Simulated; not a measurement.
**BeHBr (triplet): one geometry, many settings**

What do other methods and options give for BeHBr (triplet) at this geometry, and how long do they take?

Computed with an electronic-structure code, Gaussian basis. Level: the settings change from run to run.

44 further runs of the same task are left out: 17 for a known fault of the program, 10 that didn't finish, 17 set aside as unsound or not needed. Runs told in other sessions of the task aren't counted.

### 1 The system

The geometry is a PBE0/def2-TZVP stationary point (not a proven minimum). No spin-orbit coupling is included. The filled d shell of Br may be among the frozen orbitals whatever the setting's name suggests.

3 atoms, charge 0, spin multiplicity 3.

Atoms are counted from 1 here; the program's logs count them from 0.

Bond lengths: Br1–Be2 2.083 Å, Be2–H3 1.539 Å. Angles: Br1–Be2–H3 69.7°.

Geometry (Å):

```xyz
3
BeBrH
Br    0.0000    0.0111    0.2264
Be    0.0000   -0.2394   -1.8411
H     0.0000    1.2579   -1.4842
```

### 2 MRCISD+Q(relaxed)(2,3)/STO-3G

in.yaml reads:

```yaml
crystal:
  periodic: [false, false, false]
  atoms:
    - {symbol: Br, position_ang: [0.000000, 0.011131, 0.226374]}
    - {symbol: Be, position_ang: [0.000000, -0.239372, -1.841083]}
    - {symbol: H, position_ang: [0.000000, 1.257889, -1.484206]}
basis:
  gaussian: {orbitals: STO-3G}
magnetization: {spin_polarized: false, initial_magnetization: 2}
correlation: {method: fic_mrcisd_q_relaxed, electrons: outside_noble_gas, active_space: {window: {electrons: 2, orbitals: 3}}}
```

Started as:

```console
$ dft run in.yaml --threads 1 --pin off --events-out ev --progress --plain --max-ram 2393MiB
```

The program printed, shortened:

```text
Functional definition: HF
  name "HF"
  cite "Fock, Z. Phys. 61, 126 (1930) doi:10.1007/BF01340294"
  parent pbe
[...]
246 factors; integrals over basis functions are off by at most 1.9e-3 eV
[...]
mean field -69649.96861958 eV, -2559.5891363254 hartree, gradient 1.2e-6 eV, S^2 2.000000; 0 other end points of the search recorded, 0 dependent functions left out
reference -69649.96861958 eV, -2559.5891363254 hartree; 21, 19 occupied and 3, 5 virtual orbitals, 246 factors
state -69649.96861958 eV, -2559.5891363254 hartree
contracted CI cycle   1: correlation 0.00000000 eV, 0.0000000000 hartree, residual 5.18e0 eV
contracted CI cycle   2: correlation -0.91170549 eV, -0.0335045588 hartree, residual 1.35e0 eV
contracted CI cycle   3: correlation -0.99458711 eV, -0.0365504022 hartree, residual 4.59e-1 eV
contracted CI cycle   4: correlation -1.00414361 eV, -0.0369015970 hartree, residual 1.48e-1 eV
contracted CI cycle   5: correlation -1.00504296 eV, -0.0369346475 hartree, residual 4.17e-2 eV
contracted CI cycle   6: correlation -1.00513381 eV, -0.0369379861 hartree, residual 1.98e-2 eV
contracted CI cycle   7: correlation -1.00515455 eV, -0.0369387484 hartree, residual 9.54e-3 eV
contracted CI cycle   8: correlation -1.00515820 eV, -0.0369388827 hartree, residual 3.11e-3 eV
contracted CI cycle   9: correlation -1.00515864 eV, -0.0369388987 hartree, residual 1.21e-3 eV
state -69649.96861958 eV, -2559.5891363254 hartree; corrected -69651.02315803 eV, -2559.6278898985 hartree
WARN: 1 active orbitals are nearly empty or full. The corrections depend on them more than the energy does, and are more stable in an active space without them
Total energy: -69651.02315803 eV, -2559.6278898985 hartree
```

Wall time 0.48 s (1 thread of AMD EPYC 7B13, shared host).

From the report: 5 determinants; active occupations 1.00, 1.00, 0.00. The report marks this result as in doubt.

### 3 NEVPT2(2,6)/cc-pVDZ

in.yaml reads:

```yaml
crystal:
  periodic: [false, false, false]
  atoms:
    - {symbol: Br, position_ang: [0.000000, 0.011131, 0.226374]}
    - {symbol: Be, position_ang: [0.000000, -0.239372, -1.841083]}
    - {symbol: H, position_ang: [0.000000, 1.257889, -1.484206]}
basis:
  gaussian: {orbitals: cc-pVDZ}
magnetization: {spin_polarized: false, initial_magnetization: 2}
correlation: {method: sc_nevpt2, electrons: outside_noble_gas, active_space: {window: {electrons: 2, orbitals: 6}, states: [{multiplicity: 3, weights: [1, 0.5, 1]}]}}
```

The command is unchanged.

The program printed, shortened:

```text
Functional definition: HF
  name "HF"
  cite "Fock, Z. Phys. 61, 126 (1930) doi:10.1007/BF01340294"
  parent pbe
[...]
879 factors; integrals over basis functions are off by at most 1.7e-7 eV
[...]
mean field -70410.17581365 eV, -2587.5262354202 hartree, gradient 1.9e-6 eV, S^2 2.000000; 0 other end points of the search recorded, 0 dependent functions left out
reference -70410.17581365 eV, -2587.5262354202 hartree; 21, 19 occupied and 25, 27 virtual orbitals, 879 factors
state -70410.17898445 eV, -2587.5263519451 hartree
state -70407.38611245 eV, -2587.4237157923 hartree
state -70405.33938588 eV, -2587.3484999781 hartree
state -70410.17898445 eV, -2587.5263519451 hartree; corrected -70414.22349959 eV, -2587.6749851350 hartree
state -70407.38611245 eV, -2587.4237157923 hartree; corrected -70411.59390422 eV, -2587.5783492874 hartree
state -70405.33938588 eV, -2587.3484999781 hartree; corrected -70409.59097999 eV, -2587.5047431797 hartree
Total energy: -70411.84457267 eV, -2587.5875611834 hartree
```

Wall time 2.6 s (1 thread of AMD EPYC 7B13, shared host).

From the report: 26 determinants; active occupations (of the averaged states) 1.00, 0.40, 0.40, 0.20, 0.00, 0.00.

### 4 MP2 on ROHF/cc-pVDZ

in.yaml, as its differences from that of step 3:

```diff
@@ -9,2 +9,4 @@
 magnetization: {spin_polarized: false, initial_magnetization: 2}
-correlation: {method: sc_nevpt2, electrons: outside_noble_gas, active_space: {window: {electrons: 2, orbitals: 6}, states: [{multiplicity: 3, weights: [1, 0.5, 1]}]}}
+correlation: {method: mp2, electrons: valence}
+accuracy: high
+output: {forces: true}
```

The command is unchanged.

The program printed, shortened:

```text
Functional definition: HF
  name "HF"
  cite "Fock, Z. Phys. 61, 126 (1930) doi:10.1007/BF01340294"
  parent pbe
[...]
915 factors; integrals over basis functions are off by at most 4.6e-9 eV
[...]
mean field -70410.17581370 eV, -2587.5262354222 hartree, gradient 2.1e-8 eV, S^2 2.000000; 0 other end points of the search recorded, 0 dependent functions left out
[...]
9 core orbitals not correlated: weight in the atoms' cores, before any rotation towards them, 1.000 or more for the frozen orbitals, at most 0.000 for the correlated occupied ones
reference -70410.17581370 eV, -2587.5262354222 hartree; 12, 10 occupied and 25, 27 virtual orbitals, 915 factors
second order -4.35669237 eV of doubles, -0.08379430 eV of singles
[...]
Total energy: -70414.61630037 eV, -2587.6894202974 hartree
Atom 0 at     0.000000     0.011131     0.226374 Å, force    -0.000000     0.044423    -0.030995 eV/Å
Atom 1 at     0.000000    -0.239372    -1.841083 Å, force     0.000000     0.016551    -0.020998 eV/Å
Atom 2 at     0.000000     1.257889    -1.484206 Å, force    -0.000000    -0.060974     0.051993 eV/Å
Dipole moment:    -0.000000     0.142121     0.059886 e Å
```

Run time: 2.4 s. Hardware: 1 thread of AMD EPYC 7B13, shared host.

### 5 NEVPT4(SD)(6,6)/cc-pVDZ

in.yaml, as its differences from that of step 4:

```diff
@@ -7,6 +7,5 @@
 basis:
-  gaussian: {orbitals: cc-pVDZ}
+  gaussian: {orbitals: cc-pVDZ, point_charges: [{charge: 1.00, position_ang: [2.661, 0.525, 0.065]}]}
 magnetization: {spin_polarized: false, initial_magnetization: 2}
-correlation: {method: mp2, electrons: valence}
+correlation: {method: fic_nevpt4_sd, electrons: outside_noble_gas, active_space: {window: {electrons: 6, orbitals: 6}}}
 accuracy: high
-output: {forces: true}
```

Launched as before.

The program printed:

```text
Functional definition: HF
  name "HF"
  cite "Fock, Z. Phys. 61, 126 (1930) doi:10.1007/BF01340294"
  parent pbe
  exchange = exact_x
  correlation = 0
916 factors; integrals over basis functions are off by at most 4.6e-9 eV
mean field evaluation 1: about -70409.5826 eV, gradient 8.4e0 eV
mean field evaluation 2: about -70409.6583 eV, gradient 8.5e0 eV
mean field evaluation 4: about -70410.6294 eV, gradient 1.7e0 eV
mean field evaluation 8: about -70410.6899 eV, gradient 5.0e-1 eV
mean field evaluation 16: about -70410.6992 eV, gradient 9.5e-7 eV
mean field -70410.69924556 eV, -2587.5454711884 hartree, gradient 2.2e-8 eV, S^2 2.000000; 0 other end points of the search recorded, 0 dependent functions left out
reference -70410.69924556 eV, -2587.5454711884 hartree; 21, 19 occupied and 25, 27 virtual orbitals, 916 factors
state -70411.47004018 eV, -2587.5737973682 hartree
state -70411.47004018 eV, -2587.5737973682 hartree; corrected -70415.17555946 eV, -2587.7099726900 hartree
Total energy: -70415.17555946 eV, -2587.7099726900 hartree
```

Wall time 5.5 s (1 thread of AMD EPYC 7B13, shared host).

From the report: 400 determinants; active occupations 1.99, 1.98, 1.00, 1.00, 0.02, 0.01.

### 6 BCCD on ROHF/def2-mTZVP

in.yaml reads:

```yaml
crystal:
  periodic: [false, false, false]
  atoms:
    - {symbol: Br, position_ang: [0.000000, 0.011131, 0.226374]}
    - {symbol: Be, position_ang: [0.000000, -0.239372, -1.841083]}
    - {symbol: H, position_ang: [0.000000, 1.257889, -1.484206]}
basis:
  gaussian: {orbitals: def2-mTZVP}
magnetization: {spin_polarized: false, initial_magnetization: 2}
correlation: {method: bccd, electrons: outside_noble_gas}
accuracy: high
output: {forces: true}
```

Launched as before.

The program printed, shortened:

```text
Functional definition: HF
  name "HF"
  cite "Fock, Z. Phys. 61, 126 (1930) doi:10.1007/BF01340294"
  parent pbe
[...]
890 factors; integrals over basis functions are off by at most 4.9e-9 eV
[...]
mean field -70410.65380688 eV, -2587.5438013477 hartree, gradient 2.1e-8 eV, S^2 2.000000; 3 other end points of the search recorded, 0 dependent functions left out
determinant -70410.65380688 eV, -2587.5438013477 hartree, with singles and doubles -70415.21853434 eV, -2587.7115519876 hartree
determinant -70407.96749601 eV, -2587.4450812438 hartree, with singles and doubles -70412.31398802 eV, -2587.6048118792 hartree
determinant -70407.96173205 eV, -2587.4448694224 hartree, with singles and doubles -70412.63721017 eV, -2587.6166900741 hartree
determinant -70407.41658480 eV, -2587.4248356303 hartree, with singles and doubles -70411.94140814 eV, -2587.5911198210 hartree
15 core orbitals not correlated: weight in the atoms' cores, before any rotation towards them, 1.000 or more for the frozen orbitals, at most 0.000 for the correlated occupied ones
reference -70410.65380688 eV, -2587.5438013477 hartree; 6, 4 occupied and 29, 31 virtual orbitals, 890 factors
second order -4.03551104 eV of doubles, -0.08097499 eV of singles
cycle   1  -4.56325455 eV  change   -2.5e-1 eV  update   1.7e-2
[...]
cycle  22  -4.57531937 eV  change   4.9e-12 eV  update  8.0e-10
[...]
Total energy: -70415.22912626 eV, -2587.7119412334 hartree
Atom 0 at     0.000000     0.011131     0.226374 Å, force     0.000000    -0.117485     0.508101 eV/Å
Atom 1 at     0.000000    -0.239372    -1.841083 Å, force    -0.000000    -0.356881    -0.373932 eV/Å
Atom 2 at     0.000000     1.257889    -1.484206 Å, force     0.000000     0.474366    -0.134168 eV/Å
Dipole moment:     0.000000     0.138706    -0.035031 e Å
```

It took 8.5 s on 1 thread of AMD EPYC 7B13, shared host; peak memory 0.25 GiB.

From the report: correlation -4.5753 eV; largest double amplitude 0.04.

### 7 The runs in one table

 † marks a result that the program doubts.

```
                                          level         correlated  functions  energy (eV)    time
                MRCISD+Q(relaxed)(2,3)/STO-3G †  outside noble gas         24  -69651.0232  0.48 s
   NEVPT2(2,6)/cc-pVDZ (mean of several states)  outside noble gas         46  -70411.8446   2.6 s
                            MP2 on ROHF/cc-pVDZ            valence         46  -70414.6163   2.4 s
NEVPT4(SD)(6,6)/cc-pVDZ (beside a point charge)  outside noble gas         46  -70415.1756   5.5 s
                        BCCD on ROHF/def2-mTZVP  outside noble gas         50  -70415.2291   8.5 s
```

### 8 Results

| quantity | value |
| --- | --- |
| runs | 5 |
| quickest | MRCISD+Q(relaxed)(2,3)/STO-3G †, 0.48 s |
| slowest | BCCD on ROHF/def2-mTZVP, 8.5 s |

In words: Total energies in different bases, with other cores or another treatment of relativity can't be set against each other. «valence» and «outside noble gas» are the program's key words; the logs give how many orbitals each freezes, and for Ga to Kr the 3d shell needn't follow the word's plain sense. BCCD on ROHF/def2-mTZVP took 18 times as long as MRCISD+Q(relaxed)(2,3)/STO-3G †; the jobs differ in more than the method.
